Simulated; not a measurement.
# BIr (P-6m2): a series of runs

One crystal, BIr, is run at these levels: PBEsol; tasks: phonons, elastic constants.

Program: an electronic-structure code. These are calculated values, not measurements. Logs are shortened: lines on timing, memory, paths and dates and some standing lists are left out, and cuts for length are marked.

### Step 1. The structure

The structure is hexagonal, space group P-6m2 (No. 187). Conventional cell: a = 3.042 Å, b = 3.042 Å, c = 2.703 Å, α = 90.00°, β = 90.00°, γ = 120.00°. Ir (site symmetry -6m2) is surrounded by 6 B at 2.22 Å. Around B (site symmetry -6m2) lie 6 Ir at 2.22 Å.

The cell comes from a database or a generator and needn't be the stable form of this composition.

### Step 2. Phonons, PBEsol

input.yaml

```yaml
crystal:
  lattice:
    - [3.0421080792, 0.0, 0.0]
    - [-1.5210540396, 2.6345428776, 0.0]
    - [0.0, 0.0, 2.70297231]
  atoms:
    - { symbol: Ir, position: [0.6666666667, 0.3333333333, 0.0] }
    - { symbol: B, position: [0.0, 0.0, 0.5] }
hamiltonian:
  xc: pbesol
  pseudopotentials: { kind: paw }
kpoints:
  mp_grid: { grid: [7, 7, 7] }
scf:
  occupations: { method: fermi_dirac, width: 0.05 }
phonons:
  method: dfpt
```

Potentials or basis: built-in PAW.

Command:

```sh
> dft run input.yaml --threads 2 --pin off --max-ram 5632MiB --backend cpu --events-out ev --progress --plain --runs-dir out
```

Output:

```text
Warning: RAYON_NUM_THREADS=2 ignored (pool sized by the plan → 2); use --threads N
zone centre: on kpoints.mp_grid the ground state, and the responses unless they are solved on pairs of k-points, stand on 64 of the mesh's 343 k-points, reduced under 4 symmetry operations, with k and −k counted as one. Each operation leaves every solved displacement unchanged or reverses it
Engine: dft, x86_64-unknown-linux-gnu
Pseudopotentials: kind: paw
Pseudopotential: Ir, paw, valence charge 17, recommended cutoff 420 eV (normal), Ir.paw
Pseudopotential: B, paw, valence charge 3, recommended cutoff 420 eV (normal), B.paw
Functional definition: PBEsol
  exchange = pbesol_x
  correlation = pbesol_c
Crystal: 2 atoms, lattice volume = 21.663 Å³
Basis set: ecut = 420 eV, 417 PW (Γ), exchange–correlation on 48×48×40 points (8 copies of the dense FFT grid, shifted against one another)
Bands: 14, of which v1, the nominal top of the filled ones, is band 10 counted from 1 (9 counted from 0)
Symmetry: 12 space group operations
k-points: 64 of 343 (irreducible under 4 space group operations, time reversal used)
Non-local potential: Ir, projectors of the file, l = 0: 3, l = 1: 2, l = 2: 2, l = 3: 1
Non-local potential: B, projectors of the file, l = 0: 2, l = 1: 2, l = 2: 1
PAW form: soft (Blöchl's): semilocal exchange-correlation on the pseudo side does not see the compensation charge
PAW frozen core: Ir, regenerated for the run's functional, and the local potential with it (the file was generated under x = pbe(κ = 0.804, μ = 0.2195149727645171), c = pbe(β = 0.06672455060314922))
PAW frozen core: B, regenerated for the run's functional, and the local potential with it (the file was generated under x = pbe(κ = 0.804, μ = 0.2195149727645171), c = pbe(β = 0.06672455060314922))
PAW one-centre angular grid: Ir, 590 points (default); XC on 64 Gauss nodes
PAW one-centre angular grid: B, 110 points (default); XC on 64 Gauss nodes
Initial density: superposition of atomic densities (neutral atoms: chi_scale 0, normalization atom), corrected by the library's trained network
Initial wavefunctions: pseudopotential atomic-orbital guess
Functional: x = pbesol(κ = 0.804, μ = 0.12345679012345678), c = pbesol(β = 0.046)
SCF iter   1: F=—  HF=-11952.141701 eV  |F-HF|=—  |Δ(HF+E_count)|=         —  Δρ=9.18e-3  dr2=7.78e-3  ethr=1.77e-3  ⟨swp⟩=5.3  Hψ=4316  notcnv=0
preconditioner: auto → none  [metal: Δε(μ)=0.038 eV  Ē_g=10.566 eV  σ=0.050 eV  W_gap=0.19  n_scr=8 (ndim 8)  ℏωp=27.6 eV  f_vac=0.000  D(μ)=0.85/eV (n_scr^D=8)  sad-step TF]
SCF iter   2: F=—  HF=-11952.141587 eV  |F-HF|=—  |Δ(HF+E_count)|=   1.14e-4  Δρ=5.43e-3  dr2=3.31e-3  ethr=3.89e-5  ⟨swp⟩=1.1  Hψ=1413  notcnv=0
SCF iter   3: F=—  HF=-11952.141048 eV  |F-HF|=—  |Δ(HF+E_count)|=   5.39e-4  Δρ=3.24e-4  dr2=1.44e-5  ethr=1.65e-5  ⟨swp⟩=2.3  Hψ=1253  notcnv=0
SCF iter   4: F=—  HF=-11952.141046 eV  |F-HF|=—  |Δ(HF+E_count)|=   2.58e-6  Δρ=1.02e-4  dr2=1.76e-6  ethr=7.19e-8  ⟨swp⟩=2.2  Hψ=1511  notcnv=0
SCF iter   5: F=—  HF=-11952.141043 eV  |F-HF|=—  |Δ(HF+E_count)|=   2.13e-6  Δρ=1.26e-5  dr2=1.35e-8  ethr=8.79e-9  ⟨swp⟩=2.5  Hψ=1325  notcnv=0
SCF iter   6: F=—  HF=-11952.141043 eV  |F-HF|=—  |Δ(HF+E_count)|=   3.27e-9  Δρ=1.81e-6  dr2=6.29e-10  ethr=6.76e-11  ⟨swp⟩=2.3  Hψ=1371  notcnv=0
SCF iter   7: F=-11952.141043 eV  HF=-11952.141043 eV  |F-HF|=0.00e0  |Δ(HF+E_count)|=  2.09e-10  Δρ=2.38e-7  dr2=6.41e-12  ethr=1.00e-12  ⟨swp⟩=4.4  Hψ=4392  notcnv=0
SCF 1 converged in 7 iterations: F = -11952.141043 eV  dr2 = 6.41e-12
DFPT response loops at Γ: preconditioner auto → Kerker (q_TF=auto, 2.692 Å⁻¹) (partly filled bands, converged f_vac=0.000); β = 1.00, the filter's whole step (`scf.mixing.beta` (0.50) is not read by the response loops under this deck's `scf.mixing.preconditioner`; to damp them name `kerker` or `kerker_dos`, under which they read `scf.mixing.beta`, and type it under 1.00, their step now; both keys bind the ground state too); Broyden in place of MSR1
SCF converged after 7 iterations
Free energy (F): -11952.141043 eV
Harris-Foulkes:  -11952.141043 eV  (|F-HF|=0.00e0)
Internal energy: -11952.134349 eV  (E = F + TS)
E sigma→0 (E₀):  -11952.137696 eV
Entropy (-TS):   -0.006694 eV (-3.347 meV/atom)
Fermi energy:    20.214962 eV
--- Per-component energies (eV) ---
  E_band       = -141.779664
  E_kinetic    = 670.899512
  E_local      = -1405.253744  (includes V_loc(G=0)·N_el)
  E_nonlocal   = 87.322170
  E_hartree    = 540.284398
  E_xc         = -298.512146
  E_vxc        = -337.865592  (∫ρ·V_xc dr)
  E_paw        = -9164.309283  (= ΣΔE_a)
  E_vpaw       = -237.450926  (= ΣTr[D̂ρ^β])
  E_aug_tail   = 0.000046  (compensation charges beyond the density's cutoff)
  E_ewald      = -2382.845297
  E_core_change = 0.279996  (= ΣΔE_core)
  E_smearing   = -0.006694  (= −TS)
  E_closure    = 0.000000  (closes the sum)
  Σ components = -11952.141043   (vs F -11952.141043, Δ=0.00e0)
--- Band table (eV; the first three rows and the last of 64) ---
  k-point 0: bands = ["-72.6866", "-29.5475", "-29.4069", "-29.4069", "6.9527", "13.7860", "15.1302", "15.1302", "19.1393", "19.1393", "22.8779", "25.8791", "25.8791", "28.2464"]
  k-point 1: bands = ["-72.6819", "-29.6372", "-29.3984", "-29.3984", "7.4601", "14.0576", "15.3323", "15.3323", "18.3267", "18.3267", "21.9713", "26.2382", "26.2382", "28.4356"]
  k-point 2: bands = ["-72.6715", "-29.8354", "-29.3793", "-29.3793", "8.8178", "14.1715", "15.7815", "15.7815", "17.0587", "17.0587", "21.0252", "25.8484", "25.8484", "28.9528"]
  k-point 63: bands = ["-72.6557", "-29.9652", "-29.5123", "-29.4193", "11.1009", "13.3166", "13.9998", "16.5384", "17.3450", "19.5967", "21.8815", "25.0778", "27.3202", "28.3459"]
--- Phonons (Γ-DFPT): 4 representative perturbations + reference, on 64 of 343 k-points (Σ response iterations 12) ---
  k mesh reduced under 4 symmetry operations, with k and −k counted as one. Each operation leaves every solved displacement unchanged or reverses it
  ASR residual: 4.786e-4 → 0.000e0 eV/Å²; symmetrization residual: 3.052e-6 eV/Å²
  ASR residual per site (eV/Å²): 4.79e-4 8.89e-5
  Γ frequencies (cm⁻¹): 0.00 0.00 0.00 387.17 552.97 552.97
  non-analytic LO–TO correction: not included (Born effective charges unavailable; polar crystals: no LO–TO splitting at Γ)
```

Run time: 9.8 s. Hardware: 2 threads of AMD EPYC (Zen 3), shared host; peak memory 0.39 GiB.

What came out:

```
Free energy                   : -11952.1410 eV
Band gap on the k mesh        : none (metal or under the smearing width)
Highest phonon frequency at Γ : 553 cm⁻¹
```

Levels at points of the mesh, in eV from the Fermi level:
```
           k point  band 6  band 7  band 8  band 9  band 10  band 11  band 12  band 13  band 14
(0.00, 0.00, 0.00)   -6.43   -5.08   -5.08   -1.08    -1.08     2.66     5.66     5.66     8.03
```

Phonon frequencies in cm⁻¹ (negative: imaginary):
```csv
q point,frequencies
"(0.000, 0.000, 0.000)",0 0 0 387 553 553
```

Caveat: the PAW data sets come from PBE, with cores solved anew for the run's functional, which leaves a small shift of forces and pressure. Spin-orbit coupling is left out, which matters for the levels of Ir.

### Step 3. Elastic constants, PBEsol

Edit input.yaml of step 2 so:

```diff
@@ -15,3 +15,7 @@
   occupations: { method: fermi_dirac, width: 0.05 }
-phonons:
-  method: dfpt
+output:
+  forces: true
+  stress: true
+elastic:
+  mode: relaxed_ion
+  stencil: two_point
```

Potentials or basis: built-in PAW.

Command:

```sh
> dft run input.yaml --threads 2 --pin off --max-ram 5632MiB --backend cpu --events-out ev --progress --plain --runs-dir out
```

Wall time 40 s (2 threads of AMD EPYC (Zen 3), shared host); peak memory 0.37 GiB.

It converged, with:

```yaml
Free_energy: -11952.1410 eV
Pressure: -5.7 GPa
Band_gap_on_the_k_mesh: none (metal or under the smearing width)
Voigt_bulk_modulus: 309 GPa
```

Stress tensor (GPa, compression positive):
```
-5.14  0.00  0.00
 0.00 -5.14  0.00
 0.00  0.00 -6.83
```

Levels at points of the mesh, in eV from the Fermi level:
```tsv
k point	band 6	band 7	band 8	band 9	band 10	band 11	band 12	band 13	band 14
(0.00, 0.00, 0.00)	-6.43	-5.08	-5.08	-1.08	-1.08	2.66	5.66	5.66	8.03
```

Elastic tensor in Voigt notation (GPa, in the Cartesian axes of the cell as first typed):
```
364 292 175   0   0   0
292 364 175   0   0   0
173 173 778   0   0   0
  0   0   0 123   0   0
  0   0   0   0 123   0
  0   0   0   0   0  36
```

Caveat: the cell is more than 3 GPa from zero pressure, which shifts response properties; elastic constants of metals need much finer meshes, so these are rough; the PAW data sets come from PBE, with cores solved anew for the run's functional, which leaves a small shift of forces and pressure. The run has no spin-orbit coupling, so splittings on Ir are missing.
